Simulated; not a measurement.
# Si: one atom moved over a plane and further scans

The task, for Si: map the energy of atom 1 (Si) over a plane and strain the cell along the Voigt pattern (0, 1, 0, 0, 0, 0).

Computed with an electronic-structure code (DFT PBE, scalar-relativistic, plane waves, PAW, unless a step's input says otherwise).

## 1. Starting point

The structure is cubic, space group Fd-3m (No. 227). The conventional cell has a = 5.431 Å, b = 5.431 Å, c = 5.431 Å, α = 90.00°, β = 90.00°, γ = 90.00°. Si (site symmetry -43m) has 4 Si at 2.35 Å in its first shell of neighbours.

As a file:

```cif
data_structure
_symmetry_space_group_name_H-M 'Fd-3m:1'
_symmetry_Int_Tables_number 227
_cell_length_a 5.4309
_cell_length_b 5.4309
_cell_length_c 5.4309
_cell_angle_alpha 90.000
_cell_angle_beta 90.000
_cell_angle_gamma 90.000
_cell_volume 160.19
loop_
_atom_site_label
_atom_site_type_symbol
_atom_site_symmetry_multiplicity
_atom_site_Wyckoff_symbol
_atom_site_fract_x
_atom_site_fract_y
_atom_site_fract_z
_atom_site_occupancy
Si1 Si 8 a 0.50000 0.00000 0.50000 1
```

No relaxation comes first: the listed cell is the starting point.

## 2. The reference cell

Reference values: F = -1271.6142 eV; pressure 2.01 GPa; largest force 0.000 eV/Å; gap on the mesh 0.58 eV. It was computed beforehand with the settings of the runs below.

## 3. Next: one atom moved over a plane

Atom 1 (Si) is moved by p along (1.000, 0.000, 0.000) and q along (0.000, 1.000, 0.000) (Å), all else fixed; its images in the other cells move with it. Points alike by symmetry are run once.

## 4. p = -0.200, q = -0.200

input.yaml

```yaml
crystal:
  lattice:
    - [0.0, 2.71547, 2.71547]
    - [2.71547, 0.0, 2.71547]
    - [2.71547, 2.71547, 0.0]
  atoms:
    - { symbol: Si, position: [0.5, 0.5, 0.426347925] }
    - { symbol: Si, position: [0.75, 0.75, 0.75] }
basis:
  ecutwfc: 420
kpoints:
  mp_grid: { grid: [10, 10, 10] }
hamiltonian:
  xc: pbe
scf:
  occupations: { method: gaussian, width: 0.05 }
output:
  forces: true
  stress: true
  eigenvalues: true
```

Started as:

```bash
> dft run input.yaml --threads 1 --pin off --max-ram 2560MiB --backend cpu --events-out ev --progress --plain --runs-dir out
```

The program printed (excerpt; [...] marks lines left out):

```text
Warning: RAYON_NUM_THREADS=1 ignored (pool sized by the plan → 1); use --threads N
[...]
Pseudopotentials: kind: paw
Pseudopotential: Si, paw, valence charge 4, recommended cutoff 420 eV (normal), Si.paw
Functional definition: PBE
[...]
Crystal: 2 atoms, lattice volume = 40.047 Å³
Basis set: ecut = 420 eV, 749 PW (Γ), exchange–correlation on 54×54×54 points (8 copies of the dense FFT grid, shifted against one another)
Bands: 8, of which v1, the nominal top of the filled ones, is band 4 counted from 1 (3 counted from 0)
Symmetry: 4 space group operations
Space group: C2/m (ITA 12), of the structure as read, at distance tolerance 3.4e-5 Å
k-points: 282 of 1000
[...]
SCF iter   1: F=—  HF=-1271.083232 eV  |F-HF|=—  |Δ(HF+E_count)|=         —  Δρ=1.48e-3  dr2=7.30e-4  ethr=1.77e-3  ⟨swp⟩=6.0  Hψ=20372  notcnv=0
[...]
SCF iter   6: F=-1271.083726 eV  HF=-1271.083726 eV  |F-HF|=1.36e-10  |Δ(HF+E_count)|=   2.52e-9  Δρ=1.24e-6  dr2=6.89e-10  ethr=2.47e-10  ⟨swp⟩=2.5  Hψ=8442  notcnv=0
[...]
SCF converged after 6 iterations
Free energy (F): -1271.083726 eV
[...]
E sigma→0 (E₀):  -1271.083604 eV
Entropy (-TS):   -0.000243 eV (-0.121 meV/atom)
Fermi energy:    6.629475 eV
[...]
--- Forces (eV/Å), atoms counted from 1 ---
  atom   1  Si     2.61957175     2.61957175    -1.49696527
  atom   2  Si    -2.61957175    -2.61957175     1.49696527
[...]
--- Stress (GPa, compression-positive) ---
        3.762987       3.507336      -8.858835
        3.507336       3.762987      -8.858835
       -8.858835      -8.858835       6.843326
  P = ⅓ Tr σ = 4.7898 GPa (47.898 kbar)
--- Band table (eV; the first three rows and the last of 282) ---
  k-point 0: bands = ["-5.8280", "4.9610", "6.3061", "7.5960", "7.9663", "8.4782", "9.4510", "9.5663"]
[...]
```

Wall time 6.3 s (1 thread of Intel Xeon Platinum 8259CL at 2.50GHz (Skylake/Cascade Lake), shared host); peak memory 0.43 GiB.

## 5. At p = -0.200, q = 0.000

input.yaml: that of step 4 with these lines changed.

```diff
@@ -6,3 +6,3 @@
   atoms:
-    - { symbol: Si, position: [0.5, 0.5, 0.426347925] }
+    - { symbol: Si, position: [0.5368260375, 0.4631739625, 0.4631739625] }
     - { symbol: Si, position: [0.75, 0.75, 0.75] }
```

Started as:

```bash
> dft run input.yaml --threads 1 --pin off --max-ram 2560MiB --backend cpu --events-out ev --progress --plain --runs-dir out
```

The program printed (excerpt; [...] marks lines left out):

```text
Warning: RAYON_NUM_THREADS=1 ignored (pool sized by the plan → 1); use --threads N
[...]
[... 3 set-up lines as earlier in the session ...]
[...]
Crystal: 2 atoms, lattice volume = 40.047 Å³
Basis set: ecut = 420 eV, 749 PW (Γ), exchange–correlation on 54×54×54 points (8 copies of the dense FFT grid, shifted against one another)
Bands: 8, of which v1, the nominal top of the filled ones, is band 4 counted from 1 (3 counted from 0)
Symmetry: 8 space group operations
Space group: Imma (ITA 74), of the structure as read, at distance tolerance 3.4e-5 Å
k-points: 171 of 1000
[...]
SCF iter   1: F=—  HF=-1271.351275 eV  |F-HF|=—  |Δ(HF+E_count)|=         —  Δρ=1.28e-3  dr2=4.42e-4  ethr=1.77e-3  ⟨swp⟩=6.0  Hψ=12254  notcnv=0
[...]
SCF iter   6: F=-1271.351740 eV  HF=-1271.351740 eV  |F-HF|=4.55e-13  |Δ(HF+E_count)|=   2.30e-9  Δρ=1.80e-7  dr2=1.15e-11  ethr=9.73e-12  ⟨swp⟩=1.1  Hψ=4138  notcnv=0
[...]
SCF converged after 6 iterations
Free energy (F): -1271.351740 eV
[...]
E sigma→0 (E₀):  -1271.351733 eV
Entropy (-TS):   -0.000014 eV (-0.007 meV/atom)
Fermi energy:    6.649432 eV
[...]
--- Forces (eV/Å), atoms counted from 1 ---
  atom   1  Si     2.54023299    -0.00000000     0.00000000
  atom   2  Si    -2.54023299     0.00000000    -0.00000000
[...]
--- Stress (GPa, compression-positive) ---
        1.447973      -0.000000      -0.000000
       -0.000000       4.275079      -8.538922
       -0.000000      -8.538922       4.275079
  P = ⅓ Tr σ = 3.3327 GPa (33.327 kbar)
--- Band table (eV; the first three rows and the last of 171) ---
  k-point 0: bands = ["-5.7812", "5.2765", "6.3194", "7.1774", "8.2120", "8.6390", "9.3252", "9.5279"]
[...]
```

It took 3.5 s on 1 thread of Intel Xeon Platinum 8259CL at 2.50GHz (Skylake/Cascade Lake), shared host; peak memory 0.4 GiB.

## 6. Point p = -0.200, q = -0.100

input.yaml: that of step 5 with these lines changed.

```diff
@@ -6,3 +6,3 @@
   atoms:
-    - { symbol: Si, position: [0.5368260375, 0.4631739625, 0.4631739625] }
+    - { symbol: Si, position: [0.5184130187, 0.4815869813, 0.4447609438] }
     - { symbol: Si, position: [0.75, 0.75, 0.75] }
```

Started as:

```bash
> dft run input.yaml --threads 1 --pin off --max-ram 2560MiB --backend cpu --events-out ev --progress --plain --runs-dir out
```

The program printed (excerpt; [...] marks lines left out):

```text
Warning: RAYON_NUM_THREADS=1 ignored (pool sized by the plan → 1); use --threads N
[...]
[... 3 set-up lines as earlier in the session ...]
[...]
Crystal: 2 atoms, lattice volume = 40.047 Å³
Basis set: ecut = 420 eV, 749 PW (Γ), exchange–correlation on 54×54×54 points (8 copies of the dense FFT grid, shifted against one another)
Bands: 8, of which v1, the nominal top of the filled ones, is band 4 counted from 1 (3 counted from 0)
Symmetry: 2 space group operations
Space group: P-1 (ITA 2), of the structure as read, at distance tolerance 3.4e-5 Å
k-points: 504 of 1000
[...]
SCF iter   1: F=—  HF=-1271.282776 eV  |F-HF|=—  |Δ(HF+E_count)|=         —  Δρ=1.34e-3  dr2=5.08e-4  ethr=1.77e-3  ⟨swp⟩=6.0  Hψ=36406  notcnv=0
[...]
SCF iter   6: F=-1271.283247 eV  HF=-1271.283247 eV  |F-HF|=2.42e-10  |Δ(HF+E_count)|=   3.06e-9  Δρ=8.78e-7  dr2=4.49e-10  ethr=1.11e-10  ⟨swp⟩=2.2  Hψ=14431  notcnv=0
[...]
SCF converged after 6 iterations
Free energy (F): -1271.283247 eV
[...]
E sigma→0 (E₀):  -1271.283144 eV
Entropy (-TS):   -0.000207 eV (-0.104 meV/atom)
Fermi energy:    6.676769 eV
[...]
--- Forces (eV/Å), atoms counted from 1 ---
  atom   1  Si     2.55432556     1.35088502    -0.75233312
  atom   2  Si    -2.55432556    -1.35088502     0.75233312
[...]
--- Stress (GPa, compression-positive) ---
        2.004689       1.729285      -4.328023
        1.729285       4.121893      -8.629742
       -4.328023      -8.629742       4.926267
  P = ⅓ Tr σ = 3.6843 GPa (36.843 kbar)
--- Band table (eV; the first three rows and the last of 504) ---
  k-point 0: bands = ["-5.7940", "5.1904", "6.3002", "7.3018", "8.1413", "8.5938", "9.3891", "9.5145"]
[...]
```

It took 9.9 s on 1 thread of Intel Xeon Platinum 8259CL at 2.50GHz (Skylake/Cascade Lake), shared host; peak memory 0.49 GiB.

## 7. p = -0.100, q = 0.000

input.yaml: that of step 6 with these lines changed.

```diff
@@ -6,3 +6,3 @@
   atoms:
-    - { symbol: Si, position: [0.5184130187, 0.4815869813, 0.4447609438] }
+    - { symbol: Si, position: [0.5184130187, 0.4815869813, 0.4815869813] }
     - { symbol: Si, position: [0.75, 0.75, 0.75] }
```

Started as:

```bash
> dft run input.yaml --threads 1 --pin off --max-ram 2560MiB --backend cpu --events-out ev --progress --plain --runs-dir out
```

The program printed (excerpt; [...] marks lines left out):

```text
[...]
SCF converged after 6 iterations
Free energy (F): -1271.546570 eV
[...]
E sigma→0 (E₀):  -1271.546528 eV
Entropy (-TS):   -0.000084 eV (-0.042 meV/atom)
Fermi energy:    6.688141 eV
[...]
--- Forces (eV/Å), atoms counted from 1 ---
  atom   1  Si     1.33897450    -0.00000000    -0.00000000
  atom   2  Si    -1.33897450     0.00000000    -0.00000000
[...]
--- Stress (GPa, compression-positive) ---
        1.891315       0.000000      -0.000000
       -0.000000       2.584917      -4.046227
       -0.000000      -4.046227       2.584917
  P = ⅓ Tr σ = 2.3537 GPa (23.537 kbar)
--- Band table (eV; the first three rows and the last of 171) ---
  k-point 0: bands = ["-5.7445", "5.7464", "6.2521", "6.7108", "8.5019", "8.7492", "9.0666", "9.5763"]
[...]
```

Wall time 3.6 s (1 thread of Intel Xeon Platinum 8259CL at 2.50GHz (Skylake/Cascade Lake), shared host); peak memory 0.4 GiB.

## 8. p = -0.100, q = -0.100

input.yaml: that of step 7 with these lines changed.

```diff
@@ -6,3 +6,3 @@
   atoms:
-    - { symbol: Si, position: [0.5184130187, 0.4815869813, 0.4815869813] }
+    - { symbol: Si, position: [0.5, 0.5, 0.4631739625] }
     - { symbol: Si, position: [0.75, 0.75, 0.75] }
```

Started as:

```bash
> dft run input.yaml --threads 1 --pin off --max-ram 2560MiB --backend cpu --events-out ev --progress --plain --runs-dir out
```

The program printed (excerpt; [...] marks lines left out):

```text
[...]
SCF converged after 6 iterations
Free energy (F): -1271.478534 eV
[...]
E sigma→0 (E₀):  -1271.478477 eV
Entropy (-TS):   -0.000114 eV (-0.057 meV/atom)
Fermi energy:    6.661259 eV
[...]
--- Forces (eV/Å), atoms counted from 1 ---
  atom   1  Si     1.35398504     1.35398504    -0.36667865
  atom   2  Si    -1.35398504    -1.35398504     0.36667865
[...]
--- Stress (GPa, compression-positive) ---
        2.475353       0.851017      -4.085663
        0.851017       2.475353      -4.085663
       -4.085663      -4.085663       3.182901
  P = ⅓ Tr σ = 2.7112 GPa (27.112 kbar)
--- Band table (eV; the first three rows and the last of 282) ---
  k-point 0: bands = ["-5.7561", "5.5639", "6.2492", "6.9221", "8.3816", "8.7065", "9.1814", "9.5628"]
[...]
```

Run time: 5.5 s. Hardware: 1 thread of Intel Xeon Platinum 8259CL at 2.50GHz (Skylake/Cascade Lake), shared host; peak memory 0.43 GiB.

## 9. All points together

Energy above the undisturbed cell in eV/cell; points alike by symmetry are filled in, and a dash was not computed:

```
 p \ q  -0.200  -0.100  0.000  0.100  0.200
-0.200   0.531   0.331  0.263  0.331  0.531
-0.100   0.331   0.136  0.068  0.136  0.331
 0.000   0.263   0.068  0.000  0.068  0.263
 0.100   0.331   0.136  0.068  0.136  0.331
 0.200   0.531   0.331  0.263  0.331  0.531
```

Pressure in GPa:

```csv
p \ q,-0.200,-0.100,0.000,0.100,0.200
-0.200,4.8,3.7,3.3,3.7,4.8
-0.100,3.7,2.7,2.4,2.7,3.7
0.000,3.3,2.4,2.0,2.4,3.3
0.100,3.7,2.7,2.4,2.7,3.7
0.200,4.8,3.7,3.3,3.7,4.8
```

Gap on the mesh in eV:

```csv
p \ q,-0.200,-0.100,0.000,0.100,0.200
-0.200,0.00,0.00,0.00,0.00,0.00
-0.100,0.00,0.00,0.00,0.00,0.00
0.000,0.00,0.00,0.58,0.00,0.00
0.100,0.00,0.00,0.00,0.00,0.00
0.200,0.00,0.00,0.00,0.00,0.00
```

Where the gap reads zero, the mesh chosen for the insulator is on the coarse side.

## 10. Next: a strain scan

The cell is strained by ε times the Voigt pattern (0, 1, 0, 0, 0, 0) (xx, yy, zz, yz, xz, xy; engineering shear), with fractional coordinates fixed (clamped ions). The stress on the pattern is the sum of the stress components weighted by it, tension positive.

## 11. ε = -0.1500

input.yaml

```yaml
crystal:
  lattice:
    - [0.0, 2.3081495, 2.71547]
    - [2.71547, 0.0, 2.71547]
    - [2.71547, 2.3081495, 0.0]
  atoms:
    - { symbol: Si, position: [0.5, 0.5, 0.5] }
    - { symbol: Si, position: [0.75, 0.75, 0.75] }
basis:
  ecutwfc: 420
kpoints:
  mp_grid: { grid: [10, 10, 10] }
hamiltonian:
  xc: pbe
scf:
  occupations: { method: gaussian, width: 0.05 }
output:
  forces: true
  stress: true
  eigenvalues: true
```

Started as:

```bash
> dft run input.yaml --threads 1 --pin off --max-ram 2560MiB --backend cpu --events-out ev --progress --plain --runs-dir out
```

The program printed (excerpt; [...] marks lines left out):

```text
Warning: RAYON_NUM_THREADS=1 ignored (pool sized by the plan → 1); use --threads N
[...]
[... 3 set-up lines as earlier in the session ...]
[...]
Crystal: 2 atoms, lattice volume = 34.040 Å³
Basis set: ecut = 420 eV, 643 PW (Γ), exchange–correlation on 48×54×48 points (8 copies of the dense FFT grid, shifted against one another)
Bands: 8, of which v1, the nominal top of the filled ones, is band 4 counted from 1 (3 counted from 0)
Symmetry: 16 space group operations
Space group: I41/amd (ITA 141), of the structure as read, at distance tolerance 3.2e-5 Å
k-points: 102 of 1000
[...]
SCF iter   1: F=—  HF=-1271.077571 eV  |F-HF|=—  |Δ(HF+E_count)|=         —  Δρ=1.42e-3  dr2=8.92e-4  ethr=1.77e-3  ⟨swp⟩=6.0  Hψ=7264  notcnv=0
[...]
SCF iter   6: F=-1271.077763 eV  HF=-1271.077763 eV  |F-HF|=0.00e0  |Δ(HF+E_count)|=   2.27e-9  Δρ=4.55e-7  dr2=8.90e-11  ethr=7.38e-11  ⟨swp⟩=1.7  Hψ=2561  notcnv=0
[...]
SCF converged after 6 iterations
Free energy (F): -1271.077763 eV
[...]
E sigma→0 (E₀):  -1271.077615 eV
Entropy (-TS):   -0.000295 eV (-0.148 meV/atom)
Fermi energy:    7.962691 eV
[...]
--- Forces (eV/Å), atoms counted from 1 ---
  atom   1  Si     0.00000000     0.00000000    -0.00000000
  atom   2  Si     0.00000000     0.00000000    -0.00000000
[...]
--- Stress (GPa, compression-positive) ---
       19.505202       0.000000       0.000000
        0.000000      25.885012       0.000000
        0.000000       0.000000      19.505202
  P = ⅓ Tr σ = 21.6318 GPa (216.318 kbar)
--- Band table (eV; the first three rows and the last of 102) ---
  k-point 0: bands = ["-5.0771", "7.7688", "7.7688", "8.7939", "10.4836", "11.0407", "11.0407", "13.1532"]
[...]
```

Wall time 2.5 s (1 thread of Intel Xeon Platinum 8259CL at 2.50GHz (Skylake/Cascade Lake), shared host); peak memory 0.36 GiB.

## 12. At ε = 0.1125

input.yaml: that of step 11 with these lines changed.

```diff
@@ -2,5 +2,5 @@
   lattice:
-    - [0.0, 2.3081495, 2.71547]
+    - [0.0, 3.020960375, 2.71547]
     - [2.71547, 0.0, 2.71547]
-    - [2.71547, 2.3081495, 0.0]
+    - [2.71547, 3.020960375, 0.0]
   atoms:
```

Started as:

```bash
> dft run input.yaml --threads 1 --pin off --max-ram 2560MiB --backend cpu --events-out ev --progress --plain --runs-dir out
```

The program printed (excerpt; [...] marks lines left out):

```text
Warning: RAYON_NUM_THREADS=1 ignored (pool sized by the plan → 1); use --threads N
[...]
[... 3 set-up lines as earlier in the session ...]
[...]
Crystal: 2 atoms, lattice volume = 44.552 Å³
Basis set: ecut = 420 eV, 871 PW (Γ), exchange–correlation on 60×54×60 points (8 copies of the dense FFT grid, shifted against one another)
Bands: 8, of which v1, the nominal top of the filled ones, is band 4 counted from 1 (3 counted from 0)
[... 1 set-up line as earlier in the session ...]
Space group: I41/amd (ITA 141), of the structure as read, at distance tolerance 3.5e-5 Å
k-points: 102 of 1000
[...]
SCF iter   1: F=—  HF=-1271.434382 eV  |F-HF|=—  |Δ(HF+E_count)|=         —  Δρ=1.28e-3  dr2=5.42e-4  ethr=1.77e-3  ⟨swp⟩=6.0  Hψ=7249  notcnv=0
[...]
SCF iter   6: F=-1271.434702 eV  HF=-1271.434702 eV  |F-HF|=0.00e0  |Δ(HF+E_count)|=  1.21e-11  Δρ=1.31e-7  dr2=6.05e-12  ethr=1.15e-12  ⟨swp⟩=1.0  Hψ=2234  notcnv=0
[...]
SCF converged after 6 iterations
Free energy (F): -1271.434702 eV
[...]
E sigma→0 (E₀):  -1271.434700 eV
Entropy (-TS):   -0.000004 eV (-0.002 meV/atom)
Fermi energy:    5.544638 eV
[...]
--- Forces (eV/Å), atoms counted from 1 ---
  atom   1  Si     0.00000000     0.00000000    -0.00000000
  atom   2  Si    -0.00000000     0.00000000     0.00000000
[...]
--- Stress (GPa, compression-positive) ---
       -2.580899       0.000000       0.000000
        0.000000     -14.022364       0.000000
        0.000000       0.000000      -2.580899
  P = ⅓ Tr σ = -6.3947 GPa (-63.947 kbar)
--- Band table (eV; the first three rows and the last of 102) ---
  k-point 0: bands = ["-6.0823", "4.6469", "5.4532", "5.4532", "7.1880", "7.6020", "7.6020", "7.9949"]
[...]
```

Wall time 2.3 s (1 thread of Intel Xeon Platinum 8259CL at 2.50GHz (Skylake/Cascade Lake), shared host); peak memory 0.38 GiB.

## 13. ε = -0.0750

input.yaml: that of step 12 with these lines changed.

```diff
@@ -2,5 +2,5 @@
   lattice:
-    - [0.0, 3.020960375, 2.71547]
+    - [0.0, 2.51180975, 2.71547]
     - [2.71547, 0.0, 2.71547]
-    - [2.71547, 3.020960375, 0.0]
+    - [2.71547, 2.51180975, 0.0]
   atoms:
@@ -20 +20,5 @@
   eigenvalues: true
+  write_density: true
+  write_potential: true
+  elf: true
+  volumetric_format: npy
```

Started as:

```bash
> dft run input.yaml --threads 1 --pin off --max-ram 2560MiB --backend cpu --events-out ev --progress --plain --runs-dir out
```

The program printed (excerpt; [...] marks lines left out):

```text
[...]
SCF converged after 6 iterations
Free energy (F): -1271.459467 eV
[...]
E sigma→0 (E₀):  -1271.459400 eV
Entropy (-TS):   -0.000135 eV (-0.068 meV/atom)
Fermi energy:    7.141655 eV
[...]
--- Forces (eV/Å), atoms counted from 1 ---
  atom   1  Si     0.00000000    -0.00000000    -0.00000000
  atom   2  Si     0.00000000     0.00000000    -0.00000000
[...]
--- Stress (GPa, compression-positive) ---
        8.577654       0.000000      -0.000000
        0.000000      14.611135      -0.000000
       -0.000000      -0.000000       8.577654
  P = ⅓ Tr σ = 10.5888 GPa (105.888 kbar)
--- Band table (eV; the first three rows and the last of 102) ---
  k-point 0: bands = ["-5.4318", "6.9168", "6.9168", "7.4361", "9.5200", "9.7972", "9.7972", "11.2947"]
[...]
```

It took 2.8 s on 1 thread of Intel Xeon Platinum 8259CL at 2.50GHz (Skylake/Cascade Lake), shared host; peak memory 0.38 GiB.

The maps below are laid out on this run's own conventional cell (a, b, c = 3.840, 3.840, 5.024 Å).

Density in a lattice plane of the grid's cell (edges 3.84 and 5.02 Å, at 0.000 of the third edge), which holds Si.

Ten even steps from '0' (0.03 e/Å³) to '9' (0.61 e/Å³):
```
000000011111000000
000000000000000000
000000000000000000
111000000000000011
322110000000001122
443211000000011234
655421100000112455
444432110001123444
123554321112345532
013666433333466631
125888655455688852
457999876567899975
667899975457999876
455688852125888655
333466631013666433
112345532123554321
001123444444432110
000112455555421100
000011234443211000
000001122322110000
```
Columns run along the first of these edges and rows up along the second, over one cell in 18 and 20 even steps from the bottom left corner. Atoms in the plane (fractional): Si at (0.00, 0.50), Si at (0.50, 0.25).

ELF in the same plane.

Values, 12 rows by 10 columns:
```
0.04 0.04 0.04 0.07 0.16 0.21 0.16 0.07 0.04 0.04
0.21 0.16 0.08 0.04 0.04 0.04 0.04 0.04 0.08 0.16
0.54 0.46 0.26 0.08 0.03 0.02 0.03 0.08 0.26 0.46
0.60 0.57 0.44 0.23 0.08 0.04 0.08 0.23 0.44 0.57
0.26 0.26 0.46 0.48 0.31 0.21 0.31 0.48 0.46 0.26
0.50 0.26 0.71 0.82 0.69 0.55 0.69 0.82 0.72 0.26
0.25 0.63 0.93 0.94 0.83 0.61 0.83 0.94 0.93 0.63
0.60 0.83 0.94 0.93 0.63 0.27 0.63 0.93 0.94 0.83
0.54 0.69 0.81 0.71 0.27 0.45 0.27 0.71 0.81 0.68
0.21 0.31 0.48 0.47 0.27 0.27 0.27 0.47 0.48 0.31
0.04 0.08 0.23 0.44 0.57 0.61 0.57 0.44 0.22 0.08
0.02 0.03 0.08 0.26 0.47 0.55 0.47 0.26 0.08 0.03
```
Columns run along the first of these edges and rows up along the second, over one cell in 10 and 12 even steps from the bottom left corner. Atoms in the plane (fractional): Si at (0.00, 0.50), Si at (0.50, 0.25).

Both are smooth fields of the valence electrons: close to the nuclei they are not physical.

Outside the cores ELF peaks at 0.96 on the Si–Si line, 1.1 Å from Si.

## 14. ε = 0.0375

input.yaml: that of step 13 with these lines changed.

```diff
@@ -2,5 +2,5 @@
   lattice:
-    - [0.0, 2.51180975, 2.71547]
+    - [0.0, 2.817300125, 2.71547]
     - [2.71547, 0.0, 2.71547]
-    - [2.71547, 2.51180975, 0.0]
+    - [2.71547, 2.817300125, 0.0]
   atoms:
@@ -20,5 +20 @@
   eigenvalues: true
-  write_density: true
-  write_potential: true
-  elf: true
-  volumetric_format: npy
```

Started as:

```bash
> dft run input.yaml --threads 1 --pin off --max-ram 2560MiB --backend cpu --events-out ev --progress --plain --runs-dir out
```

The program printed (excerpt; [...] marks lines left out):

```text
[...]
SCF converged after 6 iterations
Free energy (F): -1271.605368 eV
[...]
E sigma→0 (E₀):  -1271.605368 eV
Fermi energy:    6.161031 eV
[...]
--- Forces (eV/Å), atoms counted from 1 ---
  atom   1  Si    -0.00000000     0.00000000    -0.00000000
  atom   2  Si    -0.00000000     0.00000000    -0.00000000
[...]
--- Stress (GPa, compression-positive) ---
       -0.092013       0.000000       0.000000
        0.000000      -3.830028       0.000000
        0.000000       0.000000      -0.092013
  P = ⅓ Tr σ = -1.3380 GPa (-13.380 kbar)
--- Band table (eV; the first three rows and the last of 102) ---
  k-point 0: bands = ["-5.8615", "5.6722", "5.9395", "5.9395", "8.3557", "8.3557", "8.4903", "8.7742"]
[...]
```

Wall time 2.8 s (1 thread of Intel Xeon Platinum 8259CL at 2.50GHz (Skylake/Cascade Lake), shared host); peak memory 0.37 GiB.

(Continued in part 2 of 2.)
